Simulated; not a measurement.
**C2H4GaIO: trial inputs and their diagnosis**

3 inputs were typed for C2H4GaIO. Each is run as it stands; the log then has to tell whether the result can be used.

Program: an electronic-structure code, Gaussian basis. Level of theory: the settings change from run to run. These are calculated values, not measurements.

1 further run of the same task is left out (for a known fault of the program). Runs told in other sessions of the task aren't counted.

## 1. The relaxed structure

The structure was relaxed beforehand with PBE0-D4 in a triple-zeta def2 set. I takes a core potential in def2 sets; no spin-orbit term is included.

SMILES `[I][GaH][CH]1CO1`, 9 atoms, charge 0, spin multiplicity 1.

Atoms are counted from 1 here; the program's logs count them from 0.

Bond lengths: I1–Ga2 2.492 Å, Ga2–C3 1.965 Å, Ga2–H6 1.560 Å, C3–C4 1.472 Å, C3–O5 1.433 Å, C3–H7 1.090 Å, C4–O5 1.405 Å, C4–H8 1.088 Å, C4–H9 1.088 Å. Angles: I1–Ga2–C3 113.7°, I1–Ga2–H6 117.3°, C3–Ga2–H6 129.0°, Ga2–C3–C4 120.3°, Ga2–C3–O5 116.0°, Ga2–C3–H7 118.8°, C4–C3–O5 57.8°, C4–C3–H7 115.8°, O5–C3–H7 113.1°, C3–C4–O5 59.7°, C3–C4–H8 118.5°, C3–C4–H9 119.8°, O5–C4–H8 115.3°, O5–C4–H9 115.3°, H8–C4–H9 115.9°, C3–O5–C4 62.5°.

Geometry (Å):

```
I    -2.3648    1.9037   -0.3531
Ga    0.0685    1.6266    0.1084
C     0.7105   -0.2164   -0.1237
C    -0.1899   -1.3539    0.1279
O     0.1065   -0.9618   -1.1879
H     0.8623    2.8945    0.5504
H     1.7757   -0.4197   -0.0109
H     0.2448   -2.3006    0.4406
H    -1.2136   -1.1724    0.4484
```

## 2. Try 1

in.yaml

```yaml
crystal:
  periodic: [false, false, false]
  atoms:
    - {symbol: I, position_ang: [-2.453136, 1.969857, -0.299126]}
    - {symbol: Ga, position_ang: [-0.158750, 1.625384, 0.100149]}
    - {symbol: C, position_ang: [0.703655, -0.218786, 0.005764]}
    - {symbol: C, position_ang: [-0.262041, -1.498941, 0.230964]}
    - {symbol: O, position_ang: [0.032395, -0.889259, -1.202999]}
    - {symbol: H, position_ang: [0.906406, 2.753454, 0.596890]}
    - {symbol: H, position_ang: [1.844986, -0.300904, -0.061517]}
    - {symbol: H, position_ang: [0.173253, -2.122533, 0.405502]}
    - {symbol: H, position_ang: [-1.205970, -1.163060, 0.326214]}
basis:
  gaussian: {orbitals: def2-mTZVP, point_charges: [{charge: 2.00, position_ang: [5.913, 0.944, -0.052]}]}
hamiltonian: {xc: {name: PBE-QIDH}}
accuracy: high
relax: {f_tol: 0.001, max_steps: 2}
```

Started as:

```sh
dft run in.yaml --threads 4 --pin off --events-out ev --progress --plain --max-ram 10444MiB
```

Standard output:

```text
Functional definition: PBE-QIDH
  name "PBE-QIDH"
  cite "Brémond, Sancho-García, Pérez-Jiménez & Adamo, J. Chem. Phys. 141, 031101 (2014) doi:10.1063/1.4890314"
  cite "Perdew, Burke & Ernzerhof, Phys. Rev. Lett. 77, 3865 (1996) doi:10.1103/PhysRevLett.77.3865"
  parameter a = 3^(-1/3)
  parameter c = 1/3
  exchange = (1 - a)*pbe_x + a*exact_x
  correlation = (1 - c)*pbe_c + c*(mp2_os + mp2_ss)
3053 factors; integrals over basis functions are off by at most 3.0e-9 eV
mean field evaluation 1: about -64618.2512 eV, gradient 3.2e1 eV
mean field evaluation 2: about -64618.5585 eV, gradient 3.2e1 eV
mean field evaluation 4: about -64620.9440 eV, gradient 6.1e0 eV
mean field evaluation 8: about -64621.0194 eV, gradient 6.5e-1 eV
mean field evaluation 16: about -64621.0202 eV, gradient 5.8e-4 eV
mean field -64621.02023852 eV, -2374.7786920647 hartree, gradient 6.5e-8 eV, S^2 0.000000; 0 other end points of the search recorded, 0 dependent functions left out
16 core orbitals not correlated: weight in the atoms' cores, before any rotation towards them, 1.000 or more for the frozen orbitals, at most 0.000 for the correlated occupied ones
reference -64621.02023965 eV, -2374.7786921062 hartree; 24, 24 occupied and 106, 106 virtual orbitals, 3053 factors
second order -25.65852622 eV of doubles, -0.00000000 eV of singles
the calculation of the forces begins
relax step   1: F+E_penalty+E_count = -64629.57308059 eV  Δ(F+E_penalty+E_count) = +0.000e0 eV  max|allowed force component| = 2.654e1 eV/Å  Δτ_max = 0.0000 Å  (52 SCF iters, accepted)
these checks for a lower state are left out or cut short: starts, cluster_reference, orbital_swaps, neighbouring_geometries, increment
3055 factors; integrals over basis functions are off by at most 4.1e-9 eV
mean field evaluation 32: about -64625.0576 eV, gradient 1.4e0 eV
mean field -64625.06383798 eV, -2374.9272916042 hartree, gradient 4.8e-8 eV, S^2 0.000000; 0 other end points of the search recorded, 0 dependent functions left out
16 core orbitals not correlated: weight in the atoms' cores, before any rotation towards them, 1.000 or more for the frozen orbitals, at most 0.000 for the correlated occupied ones
reference -64625.06383913 eV, -2374.9272916464 hartree; 24, 24 occupied and 106, 106 virtual orbitals, 3055 factors
second order -25.39310172 eV of doubles, -0.00000000 eV of singles
the calculation of the forces begins
relax step   2: F+E_penalty+E_count = -64633.52820522 eV  Δ(F+E_penalty+E_count) = -3.955e0 eV  max|allowed force component| = 4.328e0 eV/Å  Δτ_max = 0.1975 Å  (67 SCF iters, accepted)
Error: geometry relaxation did not converge after 2 steps: max|allowed force component| = 4.33e0 eV/Å (threshold 1.0e-3). Raise `relax.max_steps` over both its present limit and 2, loosen `relax.f_tol`, or start from a geometry closer to equilibrium. Where this run's directory can be resumed (`checkpoint.write`), a resume goes on for up to `relax.max_steps` more
```

Run time: 53 s. Hardware: 4 threads of Arm Neoverse V1, shared host; peak memory 0.88 GiB.

What is wrong: It stopped unconverged. The relaxation is allowed too few steps for its threshold. The start was also shaken off the relaxed geometry, so there is far to go. Cure: raise relax.max_steps, and remove the point charge.

## 3. Try 2

in.yaml

```yaml
crystal:
  periodic: [false, false, false]
  atoms:
    - {symbol: I, position_ang: [-5.202516, 4.188064, -0.776806]}
    - {symbol: Ga, position_ang: [0.150625, 3.578589, 0.238424]}
    - {symbol: C, position_ang: [1.563139, -0.476081, -0.272180]}
    - {symbol: C, position_ang: [-0.417778, -2.978615, 0.281365]}
    - {symbol: O, position_ang: [0.234399, -2.116055, -2.613454]}
    - {symbol: H, position_ang: [1.896981, 6.367932, 1.210850]}
    - {symbol: H, position_ang: [3.906647, -0.923257, -0.023910]}
    - {symbol: H, position_ang: [0.538471, -5.061239, 0.969215]}
    - {symbol: H, position_ang: [-2.669946, -2.579338, 0.986476]}
basis:
  gaussian: {orbitals: def2-mTZVP, fitting: {mean_field: def2-universal-jkfit}}
magnetization: {spin_polarized: true, initial_magnetization: 0}
hamiltonian: {xc: {name: r2SCAN50}}
```

The command is unchanged.

Standard output:

```text
Functional definition: r2SCAN50
  name "r2SCAN50"
  cite "Bursch, Neugebauer, Ehlert & Grimme, J. Chem. Phys. 156, 134105 (2022) doi:10.1063/5.0086040"
  cite "Furness, Kaplan, Ning, Perdew & Sun, J. Phys. Chem. Lett. 11, 8208 (2020) doi:10.1021/acs.jpclett.0c02405"
  cite "Furness, Kaplan, Ning, Perdew & Sun, J. Phys. Chem. Lett. 11, 9248 (2020) doi:10.1021/acs.jpclett.0c03077"
  parent r2scan
  parameter a = 0.5
  parameter k0 = 0.174
  parameter k1 = 0.065
  parameter a1 = 4.9479
  exchange = (1 - a)*r2scan_x(k0 = k0, k1 = k1, a1 = a1) + a*exact_x
  correlation = r2scan_c
783 factors; integrals over basis functions are off by at most 1.3e0 eV
mean field evaluation 1: about -64582.3383 eV, gradient 6.2e1 eV
mean field evaluation 2: about -63933.3621 eV, gradient 1.5e2 eV
mean field evaluation 4: about -64518.9900 eV, gradient 1.1e2 eV
mean field evaluation 8: about -64619.8238 eV, gradient 2.8e0 eV
mean field evaluation 16: about -64631.1297 eV, gradient 2.5e-1 eV
mean field evaluation 32: about -64631.1827 eV, gradient 5.0e-3 eV
mean field evaluation 64: about -64631.7786 eV, gradient 7.4e-1 eV
Error: SIGTERM received: run cancelled behind 91 evaluations of the mean field
```

Run time: 91 s. Hardware: 4 threads of Arm Neoverse V1, shared host.

**Diagnosis.** Time ran out. The geometry is stretched to more than twice its size. The shortest distance is 2.39 Å (C4–H8), against 1.09 Å in the relaxed molecule. Fix: use the relaxed coordinates.

## 4. Try 3

in.yaml

```yaml
crystal:
  periodic: [false, false, false]
  atoms:
    - {symbol: I, position_ang: [-2.398322, 1.920053, -0.347153]}
    - {symbol: Ga, position_ang: [0.347765, 1.708953, 0.004228]}
    - {symbol: C, position_ang: [0.633685, -0.440184, -0.377049]}
    - {symbol: C, position_ang: [-0.053099, -1.390081, 0.092252]}
    - {symbol: O, position_ang: [0.204867, -0.837448, -1.227737]}
    - {symbol: H, position_ang: [0.970955, 2.905086, 0.413041]}
    - {symbol: H, position_ang: [1.856133, -0.225246, 0.173227]}
    - {symbol: H, position_ang: [0.231431, -2.249166, 0.412037]}
    - {symbol: H, position_ang: [-1.131475, -1.114291, 0.550584]}
basis:
  gaussian: {orbitals: STO-3G}
magnetization: {spin_polarized: true, initial_magnetization: 0}
hamiltonian: {xc: {name: PBE1PBE}, dispersion: d3bjatm, pseudopotentials: {relativity: scalar}}
```

Same command.

Standard output:

```text
Error: YAML parse error: error: line 16 column 19: hamiltonian.xc: no functional is named "PBE1PBE"; the names, which are not case-sensitive, are SVWN5, SPW92, PBE, PBE0, PBEsol, revPBE, revPBE0, RPBE, rPW86-PBE, HSE06, wPBEh, LC-wPBE, HISS, HF, BLYP, B3LYP, B3LYP5, BHLYP, CAM-B3LYP, r2SCAN, r2SCANh, r2SCAN0, r2SCAN50, B97, wB97, wB97X, wB97X-V, B97M-V, wB97M-V, B2PLYP, B2GP-PLYP, PBE0-DH, PBE-QIDH
  --> <input>:16:19
   |
14 |   gaussian: {orbitals: STO-3G}
15 | magnetization: {spin_polarized: true, initial_magnetization: 0}
16 | hamiltonian: {xc: {name: PBE1PBE}, dispersion: d3bjatm, pseudopotentials: {relativi…
   |                   ^ hamiltonian.xc: no functional is named "PBE1PBE"; the names, which are not case-sensitive, are SVWN5, SPW92, PBE, PBE0, PBEsol, revPBE, revPBE0, RPBE, rPW86-PBE, HSE06, wPBEh, LC-wPBE, HISS, HF, BLYP, B3LYP, B3LYP5, BHLYP, CAM-B3LYP, r2SCAN, r2SCANh, r2SCAN0, r2SCAN50, B97, wB97, wB97X, wB97X-V, B97M-V, wB97M-V, B2PLYP, B2GP-PLYP, PBE0-DH, PBE-QIDH
```

Wall time 0.05 s (4 threads of Arm Neoverse V1, shared host).

What is wrong: Refused before any calculation. The method's name isn't one that the program takes here. Its coordinates are also moved off the relaxed structure (shortest distance 0.96 Å, against 1.09 Å), and have to be restored too. Fix: name a functional that the program knows.

## 5. Summary

| try | level | ended | cause | time |
| --- | --- | --- | --- | --- |
| 1 | PBE-QIDH/def2-mTZVP | not converged | the relaxation is allowed too few steps for its threshold | 53 s |
| 2 | r2SCAN50/def2-mTZVP | timeout | the geometry is stretched to more than twice its size | 91 s |
| 3 | PBE1PBE/STO-3G | refused | the method's name isn't one that the program takes here | 0.05 s |

**Reading.** 1 not converged, 1 timeout, 1 refused. A refusal costs next to no computing time.
